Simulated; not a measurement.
# NaScSe2: stress in a strained cell, part 2 of 2

NaScSe2 is deformed so: zz strain of -2 %. What stress and forces result, by LAPW, PAW and all-electron datasets made for the crystal?

DFT PBEsol; a database cell (COD). «Crystal datasets» are all-electron PAW datasets made for this crystal.

## (5) Datasets made for this crystal

Input file input.yaml:

```yaml
crystal:
  lattice:
    - [1.9595499654, 1.1313467, 6.7646166]
    - [-1.9595499654, 1.1313467, 6.7646166]
    - [0.0, -2.2626934, 6.7646166]
  atoms:
    - { symbol: Na, position: [0.0, 0.0, 0.0] }
    - { symbol: Sc, position: [0.5, 0.5, 0.5] }
    - { symbol: Se, position: [0.23958, 0.23958, 0.23958] }
    - { symbol: Se, position: [0.76042, 0.76042, 0.76042] }
kpoints:
  mp_grid: { grid: [7, 7, 7] }
scf:
  occupations: { method: fermi_dirac, width: 0.02 }
hamiltonian:
  xc: pbesol
  pseudopotentials: { kind: all_electron, datasets: crystal }
output:
  forces: true
  stress: true
  eigenvalues: true
  efg: { contact_densities: true }
```

The run is started by

```bash
$ dft run input.yaml --threads 1 --pin off --max-ram 4096MiB --backend cpu --events-out ev --progress --plain --runs-dir out
```

What it wrote:

```text
basis.fft_grid_basis auto: the FFT boxes are laid along the combinations [[1, 0, -1], [0, 1, -1], [0, 0, 1]] of the cell's own vectors, 3.919, 3.919 and 7.133 Å long. The dense box has 24×24×45 points. Along the cell's own vectors, as sized, it would have 45×45×45, 3.52 times as many. Of the 12 symmetry operations that the crystal satisfies within crystal.symmetry.tolerance (time reversal apart; of a slab, those that keep its plane) the dense box along the cell's own vectors carries 12, and the one as laid loses 8 of those. basis.fft_grid_basis: typed keeps the cell's own vectors: state it where this run's energies or levels are differenced outside the engine with another run's, or held beside a run that keeps those vectors.
hamiltonian.pseudopotentials.datasets: crystal makes datasets for this crystal and solves the spheres of its atoms anew in each pass: cutoff 320.0 eV, the density's 1280.0 eV; for an error of 0.50 meV an atom under PBE, 2.0 meV for the cell; an energy difference from a run of another recipe may be off by several times the error for the cell, under r2SCAN by more, where some 0.1 meV an atom stays at smaller errors; Na in spheres of 1.376 Å, 9 of its electrons in bands; Sc in spheres of 1.323 Å, 11 of its electrons in bands; Se in spheres of 1.376 Å, 16 of its electrons in bands
Engine: dft
Pseudopotentials: kind: all_electron
Pseudopotential: Na, paw, valence charge 9, recommended cutoff 320 eV (normal), Koelling and Harmon's equation, gaussian nucleus
Pseudopotential: Sc, paw, valence charge 11, recommended cutoff 320 eV (normal), Koelling and Harmon's equation, gaussian nucleus
Pseudopotential: Se, paw, valence charge 16, recommended cutoff 320 eV (normal), Koelling and Harmon's equation, gaussian nucleus
Functional definition: PBEsol
  exchange = pbesol_x
  correlation = pbesol_c
Crystal: 4 atoms, lattice volume = 89.980 Å³
Basis set: ecut = 320 eV, 1183 PW (Γ), FFT grids on a1−a3, a2−a3, a3, exchange–correlation on 48×48×90 points (8 copies of the dense FFT grid, shifted against one another)
Bands: 32, of which v1, the nominal top of the filled ones, is band 26 counted from 1 (25 counted from 0)
Symmetry: 12 space group operations
Space group: R-3m (ITA 166), of the structure as read, at distance tolerance 4.5e-5 Å
k-points: 44 of 343
Non-local potential: Na, projectors of the file, l = 0: 2, l = 1: 2
Non-local potential: Sc, projectors of the file, l = 0: 2, l = 1: 2, l = 2: 2
Non-local potential: Se, projectors of the file, l = 0: 1, l = 1: 1, l = 2: 3
PAW form: soft (Blöchl's): semilocal exchange-correlation on the pseudo side does not see the compensation charge
PAW one-centre angular grid: Na, 110 points (default); XC on its mesh's 2019 points in the sphere
PAW one-centre angular grid: Sc, 590 points (default); XC on its mesh's 1945 points in the sphere
PAW one-centre angular grid: Se, 590 points (default); XC on its mesh's 1903 points in the sphere
Initial density: superposition of atomic densities (neutral atoms: chi_scale 0, normalization atom)
Initial wavefunctions: pseudopotential atomic-orbital guess
Functional: x = pbesol(κ = 0.804, μ = 0.12345679012345678), c = pbesol(β = 0.046)
iter 1 solved again at ethr=4.31e-3 eV; its pass at ethr=1.00e-1 eV (dr2=2.24e0 eV) is discarded
SCF iter   1: F=—  HF=-157349.202912 eV  |F-HF|=—  |Δ(HF+E_count)|=         —  Δρ=3.58e-2  dr2=2.16e0  ethr=4.31e-3  ⟨swp⟩=5.5  Hψ=6980  notcnv=0
preconditioner: auto → Resta (q_TF=auto, 2.490 Å⁻¹)  ε∞=4.2  [insulator: Δε(μ)=2.135 eV  Ē_g=8.773 eV  σ=0.020 eV  W_gap=1.00  n_scr=28 (ndim 8)  ℏωp=15.7 eV  f_vac=0.000  D(μ)=0.00/eV (n_scr^D=0)  ε∞_Penn≈4.2]
SCF iter   2: F=—  HF=-157348.727135 eV  |F-HF|=—  |Δ(HF+E_count)|=   4.76e-1  Δρ=1.51e-2  dr2=3.83e-1  ethr=4.15e-3  ⟨swp⟩=4.3  Hψ=3521  notcnv=0  defer=1
SCF iter   3: F=—  HF=-157348.654224 eV  |F-HF|=—  |Δ(HF+E_count)|=   7.29e-2  Δρ=6.42e-3  dr2=5.78e-2  ethr=7.36e-4  ⟨swp⟩=3.9  Hψ=3599  notcnv=0  defer=2
SCF iter   4: F=—  HF=-157348.648795 eV  |F-HF|=—  |Δ(HF+E_count)|=   5.43e-3  Δρ=2.57e-3  dr2=9.25e-3  ethr=1.11e-4  ⟨swp⟩=4.5  Hψ=3632  notcnv=0  defer=7
SCF iter   5: F=—  HF=-157348.652034 eV  |F-HF|=—  |Δ(HF+E_count)|=   3.24e-3  Δρ=7.66e-4  dr2=9.37e-4  ethr=1.78e-5  ⟨swp⟩=3.7  Hψ=3716  notcnv=0  defer=4
iter 6 solved again at ethr=1.37e-7 eV; its pass at ethr=1.80e-6 eV (dr2=7.10e-5 eV) is discarded
SCF iter   6: F=—  HF=-157348.652088 eV  |F-HF|=—  |Δ(HF+E_count)|=   5.43e-5  Δρ=2.44e-4  dr2=6.67e-5  ethr=1.37e-7  ⟨swp⟩=3.1  Hψ=5786  notcnv=0  defer=1
SCF iter   7: F=—  HF=-157348.652068 eV  |F-HF|=—  |Δ(HF+E_count)|=   1.98e-5  Δρ=1.31e-4  dr2=1.53e-5  ethr=1.28e-7  ⟨swp⟩=3.0  Hψ=2808  notcnv=0  defer=1
SCF iter   8: F=—  HF=-157348.652077 eV  |F-HF|=—  |Δ(HF+E_count)|=   9.14e-6  Δρ=4.04e-5  dr2=2.48e-6  ethr=2.94e-8  ⟨swp⟩=3.0  Hψ=2667  notcnv=0
SCF iter   9: F=—  HF=-157348.652093 eV  |F-HF|=—  |Δ(HF+E_count)|=   1.58e-5  Δρ=1.89e-5  dr2=5.33e-7  ethr=4.77e-9  ⟨swp⟩=3.1  Hψ=2909  notcnv=0
SCF iter  10: F=—  HF=-157348.652093 eV  |F-HF|=—  |Δ(HF+E_count)|=   1.34e-8  Δρ=7.08e-6  dr2=8.16e-8  ethr=1.03e-9  ⟨swp⟩=3.1  Hψ=2840  notcnv=0
SCF iter  11: F=—  HF=-157348.652093 eV  |F-HF|=—  |Δ(HF+E_count)|=   2.76e-9  Δρ=1.79e-6  dr2=3.35e-9  ethr=1.57e-10  ⟨swp⟩=3.0  Hψ=2835  notcnv=0
SCF iter  12: F=—  HF=-157348.652093 eV  |F-HF|=—  |Δ(HF+E_count)|=   1.05e-9  Δρ=7.89e-7  dr2=1.03e-9  ethr=6.44e-12  ⟨swp⟩=3.1  Hψ=3662  notcnv=0
SCF iter  13: F=-157348.652093 eV  HF=-157348.652093 eV  |F-HF|=2.91e-11  |Δ(HF+E_count)|=  8.73e-11  Δρ=2.45e-7  dr2=6.24e-11  ethr=1.98e-12  ⟨swp⟩=3.0  Hψ=2882  notcnv=0
SCF 1 converged in 13 iterations: F = -157348.652093 eV  dr2 = 6.24e-11
  Residual-converged pass: ⟨swp⟩=1.1  Hψ=1411  notcnv=0  max |occ|·‖R‖ = 6.6e-6 eV (tolerance 6.7e-6 eV)  dr2=6.27e-11  dr2_onsite=1.57e-8  max |Δocc| = 8.6e-24
SCF converged after 13 iterations
Free energy (F): -157348.652093 eV
Harris-Foulkes:  -157348.652093 eV  (|F-HF|=2.91e-11)
Internal energy: -157348.652093 eV  (E = F + TS)
E sigma→0 (E₀):  -157348.652093 eV
Past the cutoff: the bands carry plane waves up to 1.75 times it, of which those up to 1.5 times it add -0.000447 eV an atom, each by itself; the spheres take 0.000342 eV an atom off the energy for waves past 1.75 times it
By the cutoff:   a pressure is off by up to 0.007 GPa (1.2 times the spheres' own share and the shells' term, over an atom's volume, and 0.004 GPa: a bound that held against runs at twice the plane waves)
Past the cutoffs: a stress includes 0.0016 GPa for waves and charges beyond them, in addition to the slope of what the spheres take
In the spheres:  the bands' charges fall short by 4.8e-7 e at most (sound up to 1e-3)
Fermi energy:    8.317574 eV
--- Per-component energies (eV) ---
  The terms above E_closure are by the made datasets' own strengths, without shells solved beside the bands.
--- Forces (eV/Å), atoms counted from 1 ---
  atom   1  Na    -0.00000000     0.00000000     0.00000000
  atom   2  Sc     0.00000000     0.00000000     0.00000000
  atom   3  Se     0.00000000     0.00000000     0.03790639
  atom   4  Se    -0.00000000    -0.00000000    -0.03790639
  max |Σ_I F_I| component: 5.78e-19 eV/Å
--- Stress (GPa, compression-positive) ---
       -0.660639       0.000000      -0.000000
        0.000000      -0.660639       0.000000
       -0.000000       0.000000       0.705985
  P = ⅓ Tr σ = -0.2051 GPa (-2.051 kbar)
--- PAW observables at the nuclei: V_zz in 10²¹ V/m², potentials from the cell's mean, atoms counted from 1 ---
  atom   1  Na V_zz =    -0.183552   η = 0.0000   by run symmetry: allowed
            electrostatic potential = -978.177255 V   contact ρ = 5879.095439 e/Å³
  atom   2  Sc V_zz =    +0.075714   η = 0.0000   by run symmetry: allowed
            electrostatic potential = -2364.826626 V   contact ρ = 48471.905429 e/Å³
  atom   3  Se V_zz =    -0.784345   η = 0.0000   by run symmetry: allowed
            electrostatic potential = -4707.943530 V   contact ρ = 262455.954726 e/Å³
  atom   4  Se V_zz =    -0.784345   η = 0.0000   by run symmetry: allowed
            electrostatic potential = -4707.943530 V   contact ρ = 262455.954726 e/Å³
--- Band table (eV; the first three rows and the last of 44) ---
  k-point 0: bands = ["-43.1971", "-41.5586", "-38.7401", "-38.7401", "-38.7399", "-38.7399", "-38.7339", "-38.7339", "-38.7334", "-38.7334", "-38.7323", "-38.7322", "-20.2799", "-20.2318", "-20.2318", "-15.2906", "-15.2838", "-15.2838", "-4.9963", "-4.0494", "3.5724", "5.8556", "5.8556", "7.3645", "7.6862", "7.6862", "9.6058", "9.6058", "9.9152"]
  k-point 1: bands = ["-43.1970", "-41.5580", "-38.7401", "-38.7400", "-38.7399", "-38.7398", "-38.7339", "-38.7338", "-38.7335", "-38.7334", "-38.7323", "-38.7322", "-20.2770", "-20.2444", "-20.2345", "-15.2896", "-15.2878", "-15.2847", "-4.8523", "-4.0284", "3.8027", "5.4026", "5.8861", "6.5655", "7.3110", "7.4191", "9.6033", "9.9661", "10.0856"]
  k-point 2: bands = ["-43.1967", "-41.5566", "-38.7400", "-38.7400", "-38.7398", "-38.7393", "-38.7339", "-38.7337", "-38.7336", "-38.7333", "-38.7321", "-38.7321", "-20.2739", "-20.2693", "-20.2406", "-15.2969", "-15.2872", "-15.2867", "-4.4965", "-3.9824", "4.3212", "4.7800", "5.0938", "5.9323", "6.7707", "6.8879", "9.4049", "10.3559", "10.4779"]
  k-point 43: bands = ["-43.1970", "-41.5580", "-38.7401", "-38.7400", "-38.7399", "-38.7398", "-38.7339", "-38.7338", "-38.7335", "-38.7334", "-38.7322", "-38.7322", "-20.2770", "-20.2444", "-20.2345", "-15.2897", "-15.2878", "-15.2847", "-4.7338", "-4.1857", "4.5940", "4.9748", "5.9349", "6.4851", "6.6242", "7.2156", "9.5404", "9.9528", "10.3881"]
```

Run time: 23 s. Hardware: 1 thread of Intel Xeon Platinum 8488C (Sapphire Rapids), shared host; peak memory 0.85 GiB.

Read from it: pressure -0.21 GPa; gap on the k mesh 1.28 eV (an odd mesh misses the zone boundary); largest force 0.038 eV/Å; Vzz Na1 -0.18 (η = 0.00), Sc2 0.08 (η = 0.00), Se3 -0.78 (η = 0.00) (10²¹ V/m²).

## (6) Side by side

Stress (GPa, compression positive):

```tsv
method	xx	yy	zz	yz	xz	xy
LAPW	-0.66	-0.66	0.71	0.00	0.00	0.00
PAW	-0.67	-0.67	0.70	0.00	0.00	0.00
crystal datasets	-0.66	-0.66	0.71	0.00	0.00	0.00
```

Forces (eV/Å):

```tsv
atom	LAPW x	LAPW y	LAPW z	PAW x	PAW y	PAW z	crystal datasets x	crystal datasets y	crystal datasets z
Na1	0.000	0.000	0.000	0.000	0.000	0.000	0.000	0.000	0.000
Sc2	0.000	0.000	0.000	0.000	0.000	0.000	0.000	0.000	0.000
Se3	0.000	0.000	0.038	0.000	0.000	0.037	0.000	0.000	0.038
Se4	0.000	0.000	-0.038	0.000	0.000	-0.037	0.000	0.000	-0.038
```

```
          method  pressure (GPa)  gap on the k mesh (eV)  largest force (eV/Å)  Vzz Na1 (10²¹ V/m²)  Vzz Sc2 (10²¹ V/m²)  Vzz Se3 (10²¹ V/m²)  SCF cycles, by the record's count
            LAPW           -0.20                    1.28                 0.038                    –                    –                    –                                 10
             PAW           -0.21                    1.28                 0.037                -0.18                 0.05                -0.77                                  7
crystal datasets           -0.21                    1.28                 0.038                -0.18                 0.08                -0.78                                 13
```

## (7) Summary of results

What follows sums up all 2 parts.

| quantity | value |
| --- | --- |
| pressure | LAPW -0.20, PAW -0.21, crystal datasets -0.21 GPa |
| largest shear or deviatoric stress (LAPW) | 0.91 GPa |

What this shows: The largest part of the stress beyond the pressure is 0.91 GPa in size, in the zz component; the atoms are carried along and not relaxed. No run of the undeformed cell stands beside it, so pressure and stress hold what the given cell had before the change, as far as its symmetry allows. PAW: stress within 0.01 GPa of LAPW, forces within 1 meV/Å. Crystal datasets: stress within 0.01 GPa of LAPW, forces within 1 meV/Å.
